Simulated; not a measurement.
# CH4ClFO3W: one molecule under many settings

How do the results and run time of CH4ClFO3W respond when the settings are drawn wide?

Program: an electronic-structure code, Gaussian basis. Level of theory: the settings change from run to run. These are calculated values, not measurements.

**1. The relaxed structure**

The geometry comes from an earlier relaxation with PBE0-D4 in a triple-zeta def2 set; it is a stationary point, not always the lowest conformer. W takes a core potential in def2 sets; no spin-orbit term is included.

11 atoms, charge 0, spin multiplicity 1.

Atoms are counted from 1 here; the program's logs count them from 0.

Bond lengths: C1–O2 1.400 Å, C1–H8 1.095 Å, C1–H9 1.094 Å, C1–H10 1.091 Å, O2–W3 1.842 Å, W3–O4 1.684 Å, W3–O5 1.905 Å, W3–F6 1.883 Å, W3–Cl7 2.305 Å, O5–H11 0.962 Å. Angles: O2–C1–H8 109.5°, O2–C1–H9 109.5°, O2–C1–H10 108.9°, H8–C1–H9 109.5°, H8–C1–H10 109.6°, H9–C1–H10 109.8°, C1–O2–W3 139.0°, O2–W3–O4 101.2°, O2–W3–O5 85.5°, O2–W3–F6 158.1°, O2–W3–Cl7 90.4°, O4–W3–O5 112.3°, O4–W3–F6 100.3°, O4–W3–Cl7 111.2°, O5–W3–F6 82.6°, O5–W3–Cl7 136.3°, F6–W3–Cl7 85.6°, W3–O5–H11 116.0°.

**2. RPA/def2-SVPD**

Options: charge +1, multiplicity 2, a grid of angular degree 47, high accuracy.

The input, in.yaml:

```yaml
crystal:
  periodic: [false, false, false]
  atoms:
    - {symbol: C, position_ang: [0.358271, -1.837942, -0.211216]}
    - {symbol: O, position_ang: [-0.434826, -0.817768, 0.327521]}
    - {symbol: W, position_ang: [-0.407978, 1.015285, 0.506077]}
    - {symbol: O, position_ang: [-1.961689, 1.308977, 1.084755]}
    - {symbol: O, position_ang: [-0.326340, 1.047813, -1.397227]}
    - {symbol: F, position_ang: [0.223448, 2.779354, 0.321910]}
    - {symbol: Cl, position_ang: [1.105858, 0.841018, 2.236063]}
    - {symbol: H, position_ang: [1.273325, -1.940055, 0.380545]}
    - {symbol: H, position_ang: [0.617984, -1.590364, -1.244854]}
    - {symbol: H, position_ang: [-0.201764, -2.773359, -0.184048]}
    - {symbol: H, position_ang: [-0.180889, 1.910140, -1.798924]}
basis:
  gaussian: {orbitals: def2-SVPD, final_grid: {core_spheres: 20, valence_spheres: 16, degree: 47}}
total_charge: 1
magnetization: {spin_polarized: true, initial_magnetization: 1}
hamiltonian: {xc: {name: HF}}
correlation: {method: rpa}
accuracy: high
```

Started as:

```bash
$ dft run in.yaml --threads 4 --pin off --events-out ev --progress --plain --max-ram 11315MiB
```

The program printed:

```text
Functional definition: HF
  name "HF"
  cite "Fock, Z. Phys. 61, 126 (1930) doi:10.1007/BF01340294"
  parent pbe
  exchange = exact_x
  correlation = 0
4136 factors; integrals over basis functions are off by at most 3.8e-9 eV
mean field evaluation 1: about -24187.9074 eV, gradient 6.3e1 eV
mean field evaluation 2: about -24187.9207 eV, gradient 6.3e1 eV
mean field evaluation 4: about -24202.3803 eV, gradient 1.4e1 eV
mean field evaluation 8: about -24203.5723 eV, gradient 1.0e0 eV
mean field evaluation 16: about -24203.6266 eV, gradient 1.4e-3 eV
mean field evaluation 32: about -24203.6441 eV, gradient 1.8e-5 eV
mean field evaluation 64: about -24202.8246 eV, gradient 4.0e0 eV
mean field evaluation 96: about -24203.2304 eV, gradient 2.1e-1 eV
mean field evaluation 128: about -24199.2944 eV, gradient 5.6e0 eV
mean field evaluation 160: about -24203.8278 eV, gradient 1.3e0 eV
mean field evaluation 192: about -24203.4267 eV, gradient 6.7e-1 eV
mean field evaluation 224: about -24203.6199 eV, gradient 2.4e-1 eV
mean field evaluation 256: about -24203.6266 eV, gradient 2.7e-4 eV
mean field evaluation 288: about -24203.6266 eV, gradient 9.3e-8 eV
mean field -24203.86228914 eV, -889.4755331588 hartree, gradient 2.5e-8 eV, S^2 1.103481; 21 other end points of the search recorded, 0 dependent functions left out
10 core orbitals not correlated: weight in the atoms' cores, before any rotation towards them, 1.000 or more for the frozen orbitals, at most 0.000 for the correlated occupied ones
reference -24203.86228914 eV, -889.4755331588 hartree; 27, 26 occupied and 169, 170 virtual orbitals, 4136 factors
Total energy: -24244.28113387 eV, -890.9608983057 hartree
```

Run time: 3 min. Hardware: 4 threads of Arm Neoverse V2, shared host; peak memory 2.3 GiB.

⟨S²⟩ 1.103. The spin excess of 0.35 shows a contaminated determinant.

**3. BLYP/def2-SVP**

in.yaml, as its differences from that of step 2:

```diff
@@ -15,7 +15,4 @@
 basis:
-  gaussian: {orbitals: def2-SVPD, final_grid: {core_spheres: 20, valence_spheres: 16, degree: 47}}
-total_charge: 1
-magnetization: {spin_polarized: true, initial_magnetization: 1}
-hamiltonian: {xc: {name: HF}}
-correlation: {method: rpa}
-accuracy: high
+  gaussian: {orbitals: def2-SVP}
+hamiltonian: {xc: {name: BLYP}}
+output: {forces: true}
```

The command is unchanged.

The program printed (excerpt; [...] marks lines left out):

```text
Functional definition: BLYP
  name "BLYP"
  cite "Becke, Phys. Rev. A 38, 3098 (1988) doi:10.1103/PhysRevA.38.3098"
  cite "Lee, Yang & Parr, Phys. Rev. B 37, 785 (1988) doi:10.1103/PhysRevB.37.785"
[...]
1469 factors; their error is unknown
[...]
mean field -24301.41207840 eV, -893.0604217926 hartree, gradient 2.5e-5 eV, S^2 0.000000; 0 other end points of the search recorded, 0 dependent functions left out
[...]
reference -24301.41249927 eV, -893.0604372590 hartree; 37, 37 occupied and 103, 103 virtual orbitals, 1469 factors
Total energy: -24301.41249927 eV, -893.0604372590 hartree
Atom 0 at     0.358271    -1.837942    -0.211216 Å, force    -0.088964    -0.087990     0.032790 eV/Å
Atom 1 at    -0.434826    -0.817768     0.327521 Å, force    -0.302976    -0.929849     0.038454 eV/Å
Atom 2 at    -0.407978     1.015285     0.506077 Å, force     1.069956     0.259117     0.006780 eV/Å
Atom 3 at    -1.961689     1.308977     1.084755 Å, force    -2.097896     0.397257     0.768514 eV/Å
Atom 4 at    -0.326340     1.047813    -1.397227 Å, force    -0.057679    -0.667169    -0.692163 eV/Å
Atom 5 at     0.223448     2.779354     0.321910 Å, force     0.318737     0.968198    -0.148153 eV/Å
Atom 6 at     1.105858     0.841018     2.236063 Å, force     0.609236    -0.092253     0.702649 eV/Å
Atom 7 at     1.273325    -1.940055     0.380545 Å, force     0.509080    -0.095330     0.284474 eV/Å
Atom 8 at     0.617984    -1.590364    -1.244854 Å, force     0.167675     0.084272    -0.557644 eV/Å
Atom 9 at    -0.201764    -2.773359    -0.184048 Å, force    -0.243520    -0.561190    -0.020051 eV/Å
Atom 10 at    -0.180889     1.910140    -1.798924 Å, force     0.116353     0.724937    -0.415651 eV/Å
Dipole moment:     0.325349    -0.491562    -0.501199 e Å
```

It took 2.5 s on 4 threads of Arm Neoverse V2, shared host.

Largest force 2.269 eV/Å, dipole 3.72 D.

**4. PBE0-DH/def2-mTZVPP**

This run has charge -1, multiplicity 2, atoms shaken by 0.15 Å, density fitting with def2-universal-jkfit, a point charge of -1.00 e beside it.

The input, in.yaml:

```yaml
crystal:
  periodic: [false, false, false]
  atoms:
    - {symbol: C, position_ang: [0.261138, -1.805312, -0.607022]}
    - {symbol: O, position_ang: [-0.061749, -0.561662, 0.523914]}
    - {symbol: W, position_ang: [-0.867549, 1.107411, 0.279962]}
    - {symbol: O, position_ang: [-1.987485, 1.453189, 0.966944]}
    - {symbol: O, position_ang: [-0.406164, 0.928193, -1.519271]}
    - {symbol: F, position_ang: [0.236594, 2.984286, 0.574596]}
    - {symbol: Cl, position_ang: [1.030263, 0.796699, 2.198400]}
    - {symbol: H, position_ang: [1.512949, -2.081080, 0.279360]}
    - {symbol: H, position_ang: [0.648239, -1.611467, -1.272217]}
    - {symbol: H, position_ang: [0.148955, -2.702676, -0.448325]}
    - {symbol: H, position_ang: [0.005974, 1.901543, -1.529389]}
basis:
  gaussian: {orbitals: def2-mTZVPP, fitting: {mean_field: def2-universal-jkfit}, point_charges: [{charge: -1.00, position_ang: [4.280, 0.630, -0.888]}]}
total_charge: -1
magnetization: {spin_polarized: true, initial_magnetization: 1}
hamiltonian: {xc: {name: PBE0-DH}}
output: {forces: true}
```

Launched as before.

The program printed (excerpt; [...] marks lines left out):

```text
Functional definition: PBE0-DH
  name "PBE0-DH"
  cite "Brémond & Adamo, J. Chem. Phys. 135, 024106 (2011) doi:10.1063/1.3604569"
  cite "Perdew, Burke & Ernzerhof, Phys. Rev. Lett. 77, 3865 (1996) doi:10.1103/PhysRevLett.77.3865"
[...]
810 factors; integrals over basis functions are off by at most 1.6e0 eV
[...]
mean field -24275.31714805 eV, -892.1014507897 hartree, gradient 7.5e-6 eV, S^2 0.771095; 6 other end points of the search recorded, 0 dependent functions left out
10 core orbitals not correlated: weight in the atoms' cores, before any rotation towards them, 1.000 or more for the frozen orbitals, at most 0.000 for the correlated occupied ones
reference -24275.31717097 eV, -892.1014516322 hartree; 28, 27 occupied and 160, 161 virtual orbitals, 810 factors
second order -51.97883496 eV of doubles, -0.00000000 eV of singles
[...]
Atom 1 at    -0.061749    -0.561662     0.523914 Å, force    -1.366667    -6.876656    -3.448793 eV/Å
Atom 2 at    -0.867549     1.107411     0.279962 Å, force    46.792830    -9.086887   -16.695912 eV/Å
Atom 3 at    -1.987485     1.453189     0.966944 Å, force   -42.913660    11.810699    23.859120 eV/Å
Atom 4 at    -0.406164     0.928193    -1.519271 Å, force     0.544431     4.251384    -4.565857 eV/Å
Atom 5 at     0.236594     2.984286     0.574596 Å, force    -1.948577    -1.137859    -1.636228 eV/Å
Atom 6 at     1.030263     0.796699     2.198400 Å, force    -0.800304     0.953478     0.808196 eV/Å
Atom 7 at     1.512949    -2.081080     0.279360 Å, force    -2.806583     0.934837    -2.697961 eV/Å
Atom 8 at     0.648239    -1.611467    -1.272217 Å, force    11.725015     7.666208   -21.739798 eV/Å
Atom 9 at     0.148955    -2.702676    -0.448325 Å, force    -3.656010    -9.105338     1.969759 eV/Å
Atom 10 at     0.005974     1.901543    -1.529389 Å, force    -0.712438    -3.023541    -0.905551 eV/Å
Dipole moment:    -0.763275    -0.325835    -0.954195 e Å
```

It took 54 s on 4 threads of Arm Neoverse V2, shared host; peak memory 1 GiB.

Largest force 50.506 eV/Å, ⟨S²⟩ 0.771.

**5. wB97X-V/def2-mTZVP**

This run has coordinates scaled by 1.05.

The input, in.yaml:

```yaml
crystal:
  periodic: [false, false, false]
  atoms:
    - {symbol: C, position_ang: [0.376185, -1.929839, -0.221777]}
    - {symbol: O, position_ang: [-0.456567, -0.858656, 0.343897]}
    - {symbol: W, position_ang: [-0.428377, 1.066050, 0.531380]}
    - {symbol: O, position_ang: [-2.059773, 1.374426, 1.138993]}
    - {symbol: O, position_ang: [-0.342657, 1.100203, -1.467088]}
    - {symbol: F, position_ang: [0.234621, 2.918321, 0.338006]}
    - {symbol: Cl, position_ang: [1.161150, 0.883069, 2.347866]}
    - {symbol: H, position_ang: [1.336992, -2.037058, 0.399572]}
    - {symbol: H, position_ang: [0.648883, -1.669882, -1.307097]}
    - {symbol: H, position_ang: [-0.211852, -2.912027, -0.193251]}
    - {symbol: H, position_ang: [-0.189933, 2.005647, -1.888870]}
basis:
  gaussian: {orbitals: def2-mTZVP}
hamiltonian: {xc: {name: wB97X-V}}
output: {forces: true}
```

The command is unchanged.

The program printed (excerpt; [...] marks lines left out):

```text
Functional definition: wB97X-V
  name "wB97X-V"
  cite "Mardirossian & Head-Gordon, Phys. Chem. Chem. Phys. 16, 9904 (2014) doi:10.1039/C3CP54374A"
  cite "Becke, J. Chem. Phys. 107, 8554 (1997) doi:10.1063/1.475007"
  cite "Vydrov & Van Voorhis, J. Chem. Phys. 133, 244103 (2010) doi:10.1063/1.3521275"
[...]
      + integral(e_c_pw_opposite_spin*poly(b97_u_opposite, cos0, cos1)) + vv10(b, c)
1553 factors; their error is unknown
458 factors; integrals over basis functions are off by at most 9.3e-6 eV
[...]
mean field -24310.78189784 eV, -893.4047563057 hartree, gradient 5.1e-5 eV, S^2 0.000000; 0 other end points of the search recorded, 0 dependent functions left out
[...]
reference -24310.78189557 eV, -893.4047562224 hartree; 37, 37 occupied and 143, 143 virtual orbitals, 1553 factors
Total energy: -24310.78189557 eV, -893.4047562224 hartree
[...]
Atom 1 at    -0.456567    -0.858656     0.343897 Å, force     0.715966     1.476452    -0.232468 eV/Å
Atom 2 at    -0.428377     1.066050     0.531380 Å, force    -2.655877    -0.127502    -0.075096 eV/Å
Atom 3 at    -2.059773     1.374426     1.138993 Å, force     4.610310    -0.902064    -1.715492 eV/Å
Atom 4 at    -0.342657     1.100203    -1.467088 Å, force     0.168469     1.493217     1.412336 eV/Å
Atom 5 at     0.234621     2.918321     0.338006 Å, force    -0.673656    -2.001728     0.189029 eV/Å
Atom 6 at     1.161150     0.883069     2.347866 Å, force    -1.055416     0.144894    -1.222134 eV/Å
Atom 7 at     1.336992    -2.037058     0.399572 Å, force    -1.428255     0.243774    -0.821163 eV/Å
Atom 8 at     0.648883    -1.669882    -1.307097 Å, force    -0.462729    -0.273754     1.574106 eV/Å
Atom 9 at    -0.211852    -2.912027    -0.193251 Å, force     0.713536     1.532502     0.035586 eV/Å
Atom 10 at    -0.189933     2.005647    -1.888870 Å, force    -0.275679    -1.614684     1.018951 eV/Å
Dipole moment:     0.259793    -0.610851    -0.535094 e Å
```

It took 14 s on 4 threads of Arm Neoverse V2, shared host; peak memory 0.81 GiB.

Largest force 5.001 eV/Å, dipole 4.10 D.

(Part 1 of 2 ends here.)
